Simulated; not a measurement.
# TaMnP (Pnma): electronic structure

What is the electronic structure of TaMnP (Pnma) at the cell found before?

Method: DFT r²SCAN, scalar-relativistic, plane waves, PAW.

**What was measured.**

TaMnP is a metallic phosphide in which Ta, Mn and P occupy separate sites of an orthorhombic Pnma cell, with Mn bonded to P and carrying the magnetism. Single-crystal X-ray diffraction at 293 K on a Ga-flux crystal gave a = 6.1323 ± 0.0002 Å, b = 3.5569 ± 0.0001 Å and c = 7.1669 ± 0.0003 Å, with about 4% of the Mn sites vacant [1]. This cell belongs to the paramagnetic state, and thermal expansion makes it slightly larger than a static one.

Kinks in the electrical resistivity put the Néel temperature at 225 K in one flux-grown crystal and 242 K in another, a difference that the source ascribes, as probable, to Ta or Mn deficiency [1]. Neutron diffraction on a powder showed a weak magnetic 100 peak below the transition and no superlattice reflections, which indicates antiferromagnetic order with q = 0 [1].

A small net magnetization accompanies this order: at 2 K the spontaneous part is at most 1.4 × 10⁻² μB per Mn for fields in the ac plane, measured on about 20 aligned crystals [1]. It is to be compared with the uncompensated moment of the cell divided by its number of Mn atoms, not with the local Mn moment.

Sources

[1] "Large spontaneous Hall effect with flexible domain control in an antiferromagnetic material TaMnP" (2024, arXiv:2409.04064)

Compared below:

“Large spontaneous Hall effect with flexible domain control in an antiferromagnetic material TaMnP”, 2024, arxiv:2409.04064 reports, for a bulk crystal of TaMnP at 293 K: lattice constant a 6.1323 ± 0.0002 Å; lattice constant c 7.1669 ± 0.0003 Å.

The results are compared with them further down.

### 1 The structure to begin with

The structure is orthorhombic, space group Pnma (No. 62). Conventional cell: a = 6.190 Å, b = 3.486 Å, c = 7.363 Å, α = 90.00°, β = 90.00°, γ = 90.00°. Ta (site symmetry m) has 5 P at 2.56 to 2.64 Å and 6 Mn at 2.78 to 2.98 Å as nearest neighbours. Mn (site symmetry m) has 4 P at 2.33 to 2.39 Å and 2 Mn at 2.62 Å as nearest neighbours. P (site symmetry m) has 4 Mn at 2.33 to 2.39 Å and 5 Ta at 2.56 to 2.64 Å as nearest neighbours.

As a file:

```xyz
12
Lattice="6.1904 0.0000 0.0000 0.0000 3.4864 0.0000 0.0000 0.0000 7.3633" Properties=species:S:1:pos:R:3 pbc="T T T"
Ta    3.3004    0.8716    6.1380
Ta    0.2051    0.8716    4.9070
Ta    2.8901    2.6148    1.2254
Ta    5.9853    2.6148    2.4563
Mn    3.9602    0.8716    3.2291
Mn    0.8650    0.8716    0.4525
Mn    2.2303    2.6148    4.1342
Mn    5.3255    2.6148    6.9108
P     1.6550    0.8716    2.7044
P     4.7502    0.8716    0.9773
P     4.5354    2.6148    4.6590
P     1.4402    2.6148    6.3861
```

The moments start at Mn 2.55, -2.55 μB.

### 2 Bands and density of states at the final cell

input.yaml

```yaml
crystal:
  lattice:
    - [6.1904093722, 0.0, 2.38e-08]
    - [0.0, 3.4863595102, 0.0]
    - [2.8e-08, 0.0, 7.3633404729]
  atoms:
    - { symbol: Ta, position: [0.5331397659, 0.25, 0.833585534] }
    - { symbol: Ta, position: [0.0331398077, 0.25, 0.6664144366] }
    - { symbol: Ta, position: [0.4668602341, 0.75, 0.166414466] }
    - { symbol: Ta, position: [0.9668601923, 0.75, 0.3335855634] }
    - { symbol: Mn, position: [0.6397247213, 0.25, 0.4385409003], spin: 2.55 }
    - { symbol: Mn, position: [0.1397247366, 0.25, 0.0614591162], spin: -2.55 }
    - { symbol: Mn, position: [0.3602752787, 0.75, 0.5614590997], spin: 2.55 }
    - { symbol: Mn, position: [0.8602752634, 0.75, 0.9385408838], spin: -2.55 }
    - { symbol: P, position: [0.2673526566, 0.25, 0.3672767682] }
    - { symbol: P, position: [0.7673526492, 0.25, 0.1327232151] }
    - { symbol: P, position: [0.7326473434, 0.75, 0.6327232318] }
    - { symbol: P, position: [0.2326473508, 0.75, 0.8672767849] }
basis:
  ecutwfc: 500
  ecutrho_ratio: 4
kpoints:
  mp_grid: { grid: [6, 10, 6] }
  band_path:
    path:
      - [[0.0, 0.0, 0.0], [0.5, 0.0, 0.0], [0.5, 0.5, 0.0], [0.0, 0.5, 0.0], [0.0, 0.0, 0.0], [0.0, 0.0, 0.5], [0.5, 0.0, 0.5], [0.5, 0.5, 0.5], [0.0, 0.5, 0.5], [0.0, 0.0, 0.5]]
      - [[0.5, 0.0, 0.0], [0.5, 0.0, 0.5]]
      - [[0.0, 0.5, 0.0], [0.0, 0.5, 0.5]]
      - [[0.5, 0.5, 0.0], [0.5, 0.5, 0.5]]
    npoints: 10
hamiltonian:
  xc: r2scan
scf:
  occupations: { method: gaussian, width: 0.05 }
  n_extra_bands: 51
output:
  forces: true
  stress: true
  eigenvalues: true
  populations: true
  dos: { projected: true, de: 0.02, nscf_kmesh: { grid: [9, 15, 9] } }
  bader: false
magnetization:
  spin_polarized: true
checkpoint:
  read: start.run
  write: ck
  compress: false
  write_wavefunctions: false
  write_every: 100000
```

The run starts from a saved state of the same cell, the folder start.run.

Launch:

```
> dft run input.yaml --threads 8 --pin off --max-ram 22528MiB --backend cpu --events-out ev --progress --plain --runs-dir out
```

Output:

```text
Warning: checkpoint.read: spin seed differs: saved d178550a46ac…, current 1582a81933a0…; the loaded state replaces the seed-built initial guess (but the starting_ns of a DFT+U solve that opens without the state's occupation matrices), so the run may converge into the producing seed's basin, or, where the symmetry group that follows from this deck's starting moments and starting_ns does not hold the saved magnetisation, lose that magnetisation at its first build. Where atoms have moved since the state was saved, this difference can also decide whether moments are moved with them. A self-consistent run of this deck without the state starts from its starting moments and, under a DFT+U term, its starting_ns
Warning: RAYON_NUM_THREADS=8 ignored (pool sized by the plan → 8); use --threads N
scf.n_extra_bands = 51 over 66 filled bands (N_el = 132.0): the run solves 117 bands
Engine: dft, aarch64-unknown-linux-gnu
Pseudopotentials: kind: paw
Pseudopotential: Ta, paw, valence charge 13, recommended cutoff 500 eV (meta_gga), Ta.paw
Pseudopotential: Mn, paw, valence charge 15, recommended cutoff 500 eV (meta_gga), Mn.paw
Pseudopotential: P, paw, valence charge 5, recommended cutoff 500 eV (meta_gga), P.paw
Functional definition: r2SCAN
  parameter k0 = 0.174
  parameter k1 = 0.065
  parameter a1 = 4.9479
  exchange = r2scan_x(k0 = k0, k1 = k1, a1 = a1)
  correlation = r2scan_c
Crystal: 12 atoms, lattice volume = 158.916 Å³
Basis set: ecut = 500 eV, 4045 PW (Γ), exchange–correlation on 192×108×216 points (64 copies of the dense FFT grid, shifted against one another)
Bands: 117, of which v1, the nominal top of the filled ones, is band 66 counted from 1 (65 counted from 0)
Symmetry: 4 space group operations
Space group: P21/m (ITA 11), of the structure as read, at distance tolerance 5.4e-5 Å
Magnetic group: BNS 62.448 (UNI 546), of the structure as read, at distance tolerance 5.4e-5 Å
k-points: 120 of 360
Non-local potential: Ta, projectors of the file, l = 0: 3, l = 1: 2, l = 2: 2, l = 3: 1
Non-local potential: Mn, projectors of the file, l = 0: 3, l = 1: 2, l = 2: 3, l = 3: 1
Non-local potential: P, projectors of the file, l = 0: 2, l = 1: 2, l = 2: 2
PAW form: soft (Blöchl's): semilocal exchange-correlation on the pseudo side does not see the compensation charge
PAW frozen core: Ta, regenerated for the run's functional (the file was generated under x = pbe(κ = 0.804, μ = 0.2195149727645171), c = pbe(β = 0.06672455060314922))
PAW frozen core: Mn, regenerated for the run's functional (the file was generated under x = pbe(κ = 0.804, μ = 0.2195149727645171), c = pbe(β = 0.06672455060314922))
PAW frozen core: P, regenerated for the run's functional (the file was generated under x = pbe(κ = 0.804, μ = 0.2195149727645171), c = pbe(β = 0.06672455060314922))
PAW one-centre angular grid: Ta, 590 points (default); XC on 160 Gauss nodes
PAW one-centre angular grid: Mn, 590 points (default); XC on 160 Gauss nodes
PAW one-centre angular grid: P, 302 points (default); XC on 160 Gauss nodes
Initial density: read from a saved state, or passed on in memory by an earlier SCF of this step, an earlier step, the calling program or the single point that the run made first
Stability of the state it starts from, as read at its close in the collinear treatment: not read, because the mixer in use, unlike msr1, does not test its closes by its own steps (another_mixer); its run was given moments
Starting moments: Σ|m| = 10.2 μB on 4 of 12 sites; this step starts from the density that it was given
Initial wavefunctions: pseudopotential atomic-orbital guess
Functional: x = r2scan, c = r2scan; τ floored in thin density (d = 2e-4 eV/Å³)
iter 1 solved again at ethr=4.55e-7 eV; its pass at ethr=3.10e-3 eV (dr2=6.01e-4 eV) is discarded
SCF iter   1: F=—  HF=-58439.301039 eV  |F-HF|=—  |Δ(HF+E_count)|=         —  Δρ=3.83e-7 (↑3.83e-7 ↓3.46e-7)  dr2=2.43e-10  dr2_τ=9.97e-11  dr2_m=3.20e-11  M=-0.000 μB ∫|m|=11.139 μB  β_m=0.32  ethr=4.55e-7  ⟨swp⟩=5.2  Hψ=206496  notcnv=0  defer=6
eigensolver tolerance schedule: the retry pair's looser diagonalisation over-reported the residual by 2476591.27 of it (diagonalisation noise at an unbounded share of the residual, at the tolerance the schedule requests for it); recorded, not acted on — ethr = c·dr2/N_el stays at c = 1.0e-1
preconditioner: auto → Kerker (q_TF=auto, 2.645 Å⁻¹)  [metal: Δε(μ)=0.015 eV  Ē_g=11.979 eV  σ=0.050 eV  W_gap=0.16  n_scr=44 (ndim 8)  ℏωp=24.3 eV  f_vac=0.000  D(μ)=4.49/eV (n_scr^D=38)]
spin=Collinear: Kerker preconditioning applied to the charge; magnetization (m = ρ↑ − ρ↓) channel mixes plain (no charge-response kernel on spin).
SCF iter   2: F=—  HF=-58439.301044 eV  |F-HF|=—  |Δ(HF+E_count)|=   4.75e-6  Δρ=2.77e-7 (↑2.77e-7 ↓2.57e-7)  dr2=1.32e-10  dr2_τ=9.70e-11  dr2_m=5.74e-11  M=-0.000 μB ∫|m|=11.139 μB  β_m=0.57  ethr=1.00e-12  ⟨swp⟩=10.1  Hψ=126366  notcnv=0  κ⁻¹=1.0e0(r=1)
SCF iter   3: F=-58439.301044 eV  HF=-58439.301044 eV  |F-HF|=7.28e-12  |Δ(HF+E_count)|=  7.28e-12  Δρ=1.84e-7 (↑1.84e-7 ↓1.77e-7)  dr2=2.81e-11  dr2_τ=2.11e-11  dr2_m=3.09e-11  M=-0.000 μB ∫|m|=11.139 μB  ethr=1.00e-12  ⟨swp⟩=1.0  Hψ=57430  notcnv=0
SCF 1 converged in 3 iterations: F = -58439.301044 eV  dr2 = 2.81e-11
this state was not tested for a lower state beside it, because the mixer in use, unlike msr1, does not test its closes by its own steps (another_mixer; see scf.mixing.algorithm and scf.lower_state_search)
NSCF: frozen V_eff on 124 k-points
NSCF: frozen V_eff on 328 k-points
SCF converged after 3 iterations
Magnetization: -0.0000 μB (66.0000 up, 66.0000 down)
Absolute magnetization: 11.1543 μB (∫|ρ↑−ρ↓|, with the PAW one-centre terms)
Spin contamination: 5.0383 ħ² per cell (⟨S²⟩ above its minimum at these occupations)
Per-site moments (μB) at R_I (Å): [(-0.018938309940142797, 1.056552202431895), (0.018938268380497232, 1.0565522812484536), (-0.018938309940141985, 1.0565522024318952), (0.018938268380497336, 1.0565522812484538), (2.317548760795573, 0.9598033618017621), (-2.317549051873239, 0.9598033542111902), (2.3175487607955727, 0.9598033618017621), (-2.317549051873239, 0.9598033542111906), (-0.010814619333214669, 0.9598033618017621), (0.01081464275929594, 0.9598033542111906), (-0.010814619333214013, 0.9598033618017621), (0.010814642759295464, 0.9598033542111902)]
Free energy (F): -58439.301044 eV
Harris-Foulkes:  -58439.301044 eV  (|F-HF|=7.28e-12)
Internal energy: -58439.295426 eV  (E = F + TS)
E sigma→0 (E₀):  -58439.298235 eV
Entropy (-TS):   -0.005618 eV (-0.468 meV/atom)
Fermi energy:    19.035005 eV
--- Per-component energies (eV) ---
  E_band       = -1101.387280
  E_kinetic    = 3015.659366
  E_local      = -10352.172744  (includes V_loc(G=0)·N_el)
  E_nonlocal   = 1159.006315
  E_hartree    = 4289.329257
  E_xc         = -1510.736354
  E_vxc        = -1825.870046  (∫ρ·V_xc dr)
  E_paw        = -41240.348534  (= ΣΔE_a)
  E_vpaw       = -1779.128616  (= ΣTr[D̂ρ^β])
  E_aug_tail   = 0.000311  (compensation charges beyond the density's cutoff)
  E_vtau       = 102.459104  (kinetic-family band-sum trace: ∫τ·v_τ [+ j·A + Jᵃ·Aᵃ] dr)
  E_ewald      = -13795.512379
  E_core_change = -4.520662  (= ΣΔE_core)
  E_smearing   = -0.005618  (= −TS)
  E_closure    = 0.000000  (closes the sum)
  Σ components = -58439.301044   (vs F -58439.301044, Δ=0.00e0)
--- Forces (eV/Å), atoms counted from 1 ---
  atom   1  Ta     0.00094956    -0.00000000    -0.00089495
  atom   2  Ta     0.00094667    -0.00000000     0.00089832
  atom   3  Ta    -0.00094956     0.00000000     0.00089495
  atom   4  Ta    -0.00094667     0.00000000    -0.00089832
  atom   5  Mn    -0.00139991     0.00000000     0.00016450
  atom   6  Mn    -0.00140126     0.00000000    -0.00016527
  atom   7  Mn     0.00139991    -0.00000000    -0.00016450
  atom   8  Mn     0.00140126    -0.00000000     0.00016527
  atom   9  P      0.00078624     0.00000000     0.00009379
  atom  10  P      0.00078808     0.00000000    -0.00009321
  atom  11  P     -0.00078624    -0.00000000    -0.00009379
  atom  12  P     -0.00078808    -0.00000000     0.00009321
  max |Σ_I F_I| component: 4.34e-19 eV/Å
--- Stress (GPa, compression-positive) ---
        0.033552      -0.000000      -0.000003
       -0.000000      -0.000857       0.000000
       -0.000003       0.000000       0.043542
  P = ⅓ Tr σ = 0.0254 GPa (0.254 kbar)
--- Band table (eV; the first three rows and the last of 240) ---
  k-point 0 ↑: bands = ["-64.8707", "-64.8438", "-61.4597", "-61.4283", "-51.2054", "-51.1907", "-51.1789", "-51.1642", "-32.4614", "-32.4331", "-32.3929", "-32.3732", "-32.2998", "-32.2505", "-29.0787", "-29.0481", "-29.0292", "-28.9844", "-28.8869", "-28.8732", "-17.2969", "-17.2757", "-17.2345", "-17.1404", "-17.1395", "-17.1177", "-17.0807", "-17.0128", "-17.0117", "-16.9894", "-16.9506", "-16.8643", "4.0923", "5.5928", "6.2089", "6.3747", "10.4010", "11.1644", "11.7752", "11.7911", "12.8416", "13.4828", "13.6191", "13.6312", "13.7483", "14.1352", "14.5112", "14.5128", "15.4666", "15.5896", "15.6224", "15.6771", "15.8198", "15.9257", "16.5782", "16.8562", "17.0101", "17.1355", "17.2842", "17.3539", "17.6175", "17.6642", "17.8556", "17.8560", "18.6369", "18.6797", "19.0320", "19.3281", "19.3831", "19.9099", "20.0843", "20.0989", "20.2902", "20.6538", "20.8058", "20.8063", "21.0383", "21.1172", "21.4668", "21.7377", "21.7631", "21.9173", "22.2448", "23.2016", "23.3489", "23.6315", "23.9482", "23.9756", "24.4442", "25.0517", "25.2523", "25.6640", "26.0991", "26.2270", "27.4765", "27.6183", "27.7660", "28.0741", "28.4877", "28.7393", "28.7610", "29.2502", "29.5101", "29.7148", "29.8157", "30.3220", "30.7757", "30.8504", "31.2073", "32.2459", "32.4990", "32.5009", "33.0194", "33.1885", "33.5815", "34.2986", "34.5098"]
[... 3 lines left out ...]
--- Löwdin populations: 12 sites ---
  site symbol       q [e]    m [muB]
     0     Ta     12.8671    -0.0355
     1     Ta     12.8671     0.0355
     2     Ta     12.8671    -0.0355
     3     Ta     12.8671     0.0355
     4     Mn     14.5913     2.4913
     5     Mn     14.5913    -2.4913
     6     Mn     14.5913     2.4913
     7     Mn     14.5913    -2.4913
     8      P      5.1113    -0.0084
     9      P      5.1113     0.0084
    10      P      5.1113    -0.0084
    11      P      5.1113     0.0084
  spilling = 0.013041 (of n_electrons = 132.000000)
```

It took 3.9 min on 8 threads of Arm Neoverse V2, shared host; peak memory 6.5 GiB.

This gives: volume 13.243 Å³/atom, pressure 0.03 GPa, no gap, moments in the atoms' spheres Mn 2.32, -2.32 μB.

From the band file, the three levels under and over the Fermi level at the path's corners (eV, zero at the Fermi level):

```csv
point,filled,empty
Γ ↑,-0.40 -0.35 0.00,0.29 0.35 0.88
X ↑,-0.46 -0.20 -0.17,0.35 0.72 1.30
S ↑,-1.67 -1.35 -1.35,0.18 0.18 0.72
Y ↑,-1.01 -0.47 -0.47,0.77 0.77 1.19
Z ↑,-1.20 -0.93 -0.72,0.07 0.15 0.39
U ↑,-0.75 -0.71 -0.49,0.10 0.20 0.44
R ↑,-1.22 -0.08 -0.08,0.58 0.58 1.36
T ↑,-1.29 -1.14 -1.14,0.97 0.97 1.30
Γ ↓,-0.40 -0.35 0.00,0.29 0.35 0.88
X ↓,-0.46 -0.20 -0.17,0.35 0.72 1.30
S ↓,-1.67 -1.35 -1.35,0.18 0.18 0.72
Y ↓,-1.01 -0.47 -0.47,0.77 0.77 1.19
Z ↓,-1.20 -0.93 -0.72,0.07 0.15 0.39
U ↓,-0.75 -0.71 -0.49,0.10 0.20 0.44
R ↓,-1.22 -0.08 -0.08,0.58 0.58 1.36
T ↓,-1.29 -1.14 -1.14,0.97 0.97 1.30
```

Bands that cross the Fermi level on the path (counted from 0), with the number of crossings: 64 ↑: 3, 65 ↑: 11, 66 ↑: 6, 67 ↑: 3, 64 ↓: 3, 65 ↓: 11, 66 ↓: 6, 67 ↓: 3.

States per cell in windows of 1 eV (zero at the Fermi level), total and by projection:

```csv
from,to,up,down,Mn 3d,Ta 5d,P 3p
-7,-6,2.14,2.14,0.60,0.89,2.22
-6,-5,5.38,5.38,2.17,2.18,5.83
-5,-4,1.13,1.13,0.47,0.51,1.15
-4,-3,5.26,5.26,5.34,3.50,0.74
-3,-2,4.48,4.48,4.90,2.89,0.39
-2,-1,5.40,5.40,6.89,2.68,0.52
-1,0,2.75,2.75,2.78,2.05,0.30
0,1,3.24,3.24,3.00,2.69,0.34
1,2,5.03,5.03,4.75,3.90,0.58
2,3,5.24,5.24,3.38,5.33,0.74
3,4,3.62,3.62,1.42,3.24,0.93
4,5,3.93,3.93,1.34,2.71,1.52
5,6,2.64,2.64,0.58,1.46,1.08
```

Below -7 eV the file holds 6.7 more states, down to its end at -10 eV.

The projection uses the shells of the potentials' files: it has no valence p orbitals on Mn, so such weight is missing from the shares.

Spin moments on the atoms, as numbers (put along z; the direction is arbitrary without spin–orbit coupling):

```csv
atom,x (μB),y (μB),z (μB)
Mn5,0.00,0.00,2.32
Mn6,0.00,0.00,-2.32
Mn7,0.00,0.00,2.32
Mn8,0.00,0.00,-2.32
```

### 3 What came out

| quantity | value |
| --- | --- |
| pressure | 0.03 GPa |
| gap | none (metal) |
| states at the Fermi level | 5.6 per eV per cell |
| spin moments in spheres | Mn 2.32, -2.32 μB |

What this shows: Only this one magnetic order is considered here. Bands cross the Fermi level, so it is a metal at this level; the largest share of the states at the Fermi level is Mn 3d (50 % of the projected weight, then Ta 5d with 41 %). Measured lattice constant a of TaMnP: 6.1323 Å (293 K; “Large spontaneous Hall effect with flexible domain control in an antiferromagnetic material TaMnP”, 2024, arxiv:2409.04064). This calculation gives 6.190 Å (+0.9 %). The calculation is for 0 K without zero-point motion. Measured lattice constant c of TaMnP: 7.1669 Å (293 K; “Large spontaneous Hall effect with flexible domain control in an antiferromagnetic material TaMnP”, 2024, arxiv:2409.04064). This calculation gives 7.363 Å (+2.7 %). Spin–orbit coupling is left out, though the cell holds Ta; in elements this heavy it can shift levels and gaps by tenths of an eV.
